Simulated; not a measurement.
# [TcH9]2-: single points with varied inputs

How do the results and run time of [TcH9]2- respond when the settings are drawn wide?

The runs use an electronic-structure code, Gaussian basis; the settings change from run to run.

2 further runs of the same task are left out: 2 set aside as unsound or not needed. Runs told in other sessions of the task aren't counted.

**1. The relaxed structure**

An earlier PBE-D4 in a triple-zeta def2 set relaxation fixed the geometry. Tc takes a core potential in def2 sets; no spin-orbit term is included.

10 atoms, charge -2, spin multiplicity 1.

Atoms are counted from 1 here; the program's logs count them from 0.

Bond lengths: Tc1–H2 1.667 Å, Tc1–H3 1.668 Å, Tc1–H4 1.666 Å, Tc1–H5 1.705 Å, Tc1–H6 1.705 Å, Tc1–H7 1.704 Å, Tc1–H8 1.704 Å, Tc1–H9 1.704 Å, Tc1–H10 1.704 Å. Angles: H2–Tc1–H3 119.6°, H2–Tc1–H4 120.8°, H2–Tc1–H5 69.5°, H2–Tc1–H6 69.5°, H2–Tc1–H7 69.2°, H2–Tc1–H8 69.2°, H2–Tc1–H9 134.6°, H2–Tc1–H10 134.6°, H3–Tc1–H4 119.7°, H3–Tc1–H5 135.2°, H3–Tc1–H6 135.2°, H3–Tc1–H7 69.4°, H3–Tc1–H8 69.4°, H3–Tc1–H9 69.4°, H3–Tc1–H10 69.4°, H4–Tc1–H5 69.5°, H4–Tc1–H6 69.5°, H4–Tc1–H7 134.6° and more.

Geometry (Å):

```
Tc    0.0000    0.0000    0.0000
H     0.8405    1.4391   -0.0016
H    -1.6682    0.0209   -0.0054
H     0.8068   -1.4581    0.0068
H     1.2066   -0.0107    1.2047
H     1.2141   -0.0177   -1.1969
H    -0.5911    1.0456    1.2084
H    -0.5834    1.0384   -1.2183
H    -0.6165   -1.0252    1.2134
H    -0.6088   -1.0323   -1.2112
```

**2. BHLYP/def2-mTZVPP**

Options: multiplicity 3, D3(BJ) dispersion.

File in.yaml:

```yaml
crystal:
  periodic: [false, false, false]
  atoms:
    - {symbol: Tc, position_ang: [-0.000026, -0.000019, 0.000016]}
    - {symbol: H, position_ang: [0.840456, 1.439133, -0.001594]}
    - {symbol: H, position_ang: [-1.668222, 0.020916, -0.005354]}
    - {symbol: H, position_ang: [0.806789, -1.458108, 0.006823]}
    - {symbol: H, position_ang: [1.206609, -0.010669, 1.204684]}
    - {symbol: H, position_ang: [1.214147, -0.017739, -1.196942]}
    - {symbol: H, position_ang: [-0.591091, 1.045601, 1.208429]}
    - {symbol: H, position_ang: [-0.583368, 1.038416, -1.218283]}
    - {symbol: H, position_ang: [-0.616463, -1.025223, 1.213445]}
    - {symbol: H, position_ang: [-0.608832, -1.032317, -1.211214]}
basis:
  gaussian: {orbitals: def2-mTZVPP}
total_charge: -2
magnetization: {spin_polarized: true, initial_magnetization: 2}
hamiltonian: {xc: {name: BHLYP}, dispersion: d3bj}
output: {forces: true}
```

Run with:

```console
$ dft run in.yaml --threads 4 --pin off --events-out ev --progress --plain --max-ram 3916MiB
```

The log of the run, cut to the lines that bear on the results:

```text
Functional definition: BHLYP
  name "BHLYP"
  cite "Becke, J. Chem. Phys. 98, 1372 (1993) doi:10.1063/1.464304"
  cite "Becke, Phys. Rev. A 38, 3098 (1988) doi:10.1103/PhysRevA.38.3098"
  cite "Lee, Yang & Parr, Phys. Rev. B 37, 785 (1988) doi:10.1103/PhysRevB.37.785"
[...]
791 factors; integrals over basis functions are off by at most 8.3e-4 eV
[...]
mean field -2330.46597320 eV, -85.6430448684 hartree, gradient 1.0e-7 eV, S^2 2.005417; 6 other end points of the search recorded, 0 dependent functions left out
[...]
reference -2330.46612884 eV, -85.6430505883 hartree; 14, 12 occupied and 64, 66 virtual orbitals, 791 factors
Total energy: -2330.68954493 eV, -85.6512609781 hartree
Atom 0 at    -0.000026    -0.000019     0.000016 Å, force     0.229048    -0.022030     0.001046 eV/Å
Atom 1 at     0.840456     1.439133    -0.001594 Å, force    -0.068350    -0.051440    -0.000193 eV/Å
Atom 2 at    -1.668222     0.020916    -0.005354 Å, force     0.027443     0.003044    -0.000134 eV/Å
Atom 3 at     0.806789    -1.458108     0.006823 Å, force    -0.066132     0.058306    -0.000621 eV/Å
Atom 4 at     1.206609    -0.010669     1.204684 Å, force     0.326529    -0.003655    -0.785822 eV/Å
Atom 5 at     1.214147    -0.017739    -1.196942 Å, force     0.321510     0.001000     0.787976 eV/Å
Atom 6 at    -0.591091     1.045601     1.208429 Å, force    -0.186099     0.271470    -0.810961 eV/Å
Atom 7 at    -0.583368     1.038416    -1.218283 Å, force    -0.191174     0.276131     0.808295 eV/Å
Atom 8 at    -0.616463    -1.025223     1.213445 Å, force    -0.193833    -0.268734    -0.806979 eV/Å
Atom 9 at    -0.608832    -1.032317    -1.211214 Å, force    -0.198944    -0.264090     0.807392 eV/Å
Dipole moment:     0.186610    -0.015744     0.001515 e Å
```

It took 15 s on 4 threads of Arm Neoverse V1, shared host.

Largest force 0.875 eV/Å, ⟨S²⟩ 2.005.

**3. BLYP/def2-SVP**

Set apart from the defaults: coordinates scaled by 1.25, finite nuclei.

File in.yaml:

```yaml
crystal:
  periodic: [false, false, false]
  atoms:
    - {symbol: Tc, position_ang: [-0.000032, -0.000024, 0.000020]}
    - {symbol: H, position_ang: [1.050571, 1.798916, -0.001992]}
    - {symbol: H, position_ang: [-2.085278, 0.026145, -0.006693]}
    - {symbol: H, position_ang: [1.008486, -1.822635, 0.008528]}
    - {symbol: H, position_ang: [1.508261, -0.013336, 1.505854]}
    - {symbol: H, position_ang: [1.517684, -0.022173, -1.496177]}
    - {symbol: H, position_ang: [-0.738864, 1.307001, 1.510537]}
    - {symbol: H, position_ang: [-0.729210, 1.298020, -1.522854]}
    - {symbol: H, position_ang: [-0.770579, -1.281529, 1.516806]}
    - {symbol: H, position_ang: [-0.761040, -1.290396, -1.514017]}
basis:
  gaussian: {orbitals: def2-SVP, nuclear_model: gaussian}
total_charge: -2
hamiltonian: {xc: {name: BLYP}}
scf: {omitted_lower_state_checks: [starts]}
output: {forces: true}
```

The command is unchanged.

The log of the run, cut to the lines that bear on the results:

```text
Functional definition: BLYP
  name "BLYP"
  cite "Becke, Phys. Rev. A 38, 3098 (1988) doi:10.1103/PhysRevA.38.3098"
  cite "Lee, Yang & Parr, Phys. Rev. B 37, 785 (1988) doi:10.1103/PhysRevB.37.785"
[...]
844 factors; their error is unknown
[...]
mean field -2333.94689179 eV, -85.7709662672 hartree, gradient 7.0e-6 eV, S^2 0.000000; 0 other end points of the search recorded, 0 dependent functions left out
[...]
reference -2333.94728647 eV, -85.7709807715 hartree; 13, 13 occupied and 63, 63 virtual orbitals, 844 factors
Total energy: -2333.94728647 eV, -85.7709807715 hartree
Atom 0 at    -0.000032    -0.000024     0.000020 Å, force     0.003865    -0.000133    -0.000491 eV/Å
Atom 1 at     1.050571     1.798916    -0.001992 Å, force    -1.132853    -1.939099     0.002188 eV/Å
Atom 2 at    -2.085278     0.026145    -0.006693 Å, force     2.236328    -0.028025     0.007235 eV/Å
Atom 3 at     1.008486    -1.822635     0.008528 Å, force    -1.087955     1.965629    -0.009155 eV/Å
Atom 4 at     1.508261    -0.013336     1.505854 Å, force    -1.439439     0.012565    -1.466887 eV/Å
Atom 5 at     1.517684    -0.022173    -1.496177 Å, force    -1.448636     0.021156     1.457765 eV/Å
Atom 6 at    -0.738864     1.307001     1.510537 Å, force     0.706788    -1.247267    -1.480153 eV/Å
Atom 7 at    -0.729210     1.298020    -1.522854 Å, force     0.697304    -1.238475     1.492040 eV/Å
Atom 8 at    -0.770579    -1.281529     1.516806 Å, force     0.736939     1.222475    -1.485409 eV/Å
Atom 9 at    -0.761040    -1.290396    -1.514017 Å, force     0.727659     1.231172     1.482867 eV/Å
Dipole moment:    -0.003353     0.000371    -0.000075 e Å
Checks for a lower state left out: starts
```

It took 0.8 s on 4 threads of Arm Neoverse V1, shared host.

Largest force 2.247 eV/Å.

**4. rPW86-PBE/def2-SVP**

This run has coordinates scaled by 1.25.

Edit in.yaml of step 3 so:

```diff
@@ -14,5 +14,5 @@
 basis:
-  gaussian: {orbitals: def2-SVP, nuclear_model: gaussian}
+  gaussian: {orbitals: def2-SVP}
 total_charge: -2
-hamiltonian: {xc: {name: BLYP}}
+hamiltonian: {xc: {name: rPW86-PBE}}
 scf: {omitted_lower_state_checks: [starts]}
```

Launched as before.

The log of the run, cut to the lines that bear on the results:

```text
Functional definition: rPW86-PBE
  name "rPW86-PBE"
  cite "Murray, Lee & Langreth, J. Chem. Theory Comput. 5, 2754 (2009) doi:10.1021/ct900365q"
  cite "Perdew, Burke & Ernzerhof, Phys. Rev. Lett. 77, 3865 (1996) doi:10.1103/PhysRevLett.77.3865"
  parent pbe
[...]
844 factors; their error is unknown
[...]
mean field -2341.16734245 eV, -86.0363129349 hartree, gradient 6.6e-6 eV, S^2 0.000000; 0 other end points of the search recorded, 0 dependent functions left out
[...]
reference -2341.16748220 eV, -86.0363180705 hartree; 13, 13 occupied and 63, 63 virtual orbitals, 844 factors
Total energy: -2341.16748220 eV, -86.0363180705 hartree
Atom 0 at    -0.000032    -0.000024     0.000020 Å, force     0.004493     0.000077    -0.000481 eV/Å
Atom 1 at     1.050571     1.798916    -0.001992 Å, force    -1.136786    -1.945706     0.002194 eV/Å
Atom 2 at    -2.085278     0.026145    -0.006693 Å, force     2.244276    -0.028143     0.007258 eV/Å
Atom 3 at     1.008486    -1.822635     0.008528 Å, force    -1.091692     1.972273    -0.009187 eV/Å
Atom 4 at     1.508261    -0.013336     1.505854 Å, force    -1.450464     0.012600    -1.477799 eV/Å
Atom 5 at     1.517684    -0.022173    -1.496177 Å, force    -1.459728     0.021256     1.468606 eV/Å
Atom 6 at    -0.738864     1.307001     1.510537 Å, force     0.711988    -1.256795    -1.490963 eV/Å
Atom 7 at    -0.729210     1.298020    -1.522854 Å, force     0.702436    -1.247938     1.502937 eV/Å
Atom 8 at    -0.770579    -1.281529     1.516806 Å, force     0.742414     1.231808    -1.496292 eV/Å
Atom 9 at    -0.761040    -1.290396    -1.514017 Å, force     0.733063     1.240568     1.493728 eV/Å
Dipole moment:    -0.003300     0.000353    -0.000074 e Å
Checks for a lower state left out: starts
```

Wall time 1.9 s (4 threads of Arm Neoverse V1, shared host).

Largest force 2.254 eV/Å.

**5. All runs side by side**

```tsv
level	charge	multiplicity	geometry	functions	energy (eV)	time
BHLYP/def2-mTZVPP	-2	3	relaxed	78	-2330.690	15 s
BLYP/def2-SVP	-2	1	scaled	76	-2333.947	0.8 s
rPW86-PBE/def2-SVP	-2	1	scaled	76	-2341.167	1.9 s
```

**6. Summary of results**

```
quantity                    value
    runs                        3
quickest     BLYP/def2-SVP, 0.8 s
 slowest  BHLYP/def2-mTZVPP, 15 s
```

What this shows: The runs differ in state or geometry as well as level, so their energies can't be set against each other. Run time spans a factor of 18, from BLYP/def2-SVP to BHLYP/def2-mTZVPP. The jobs differ in tasks and options as well as level.

A small anion of this charge may not be bound in the gas phase; the finite basis can hold electrons that would leave.
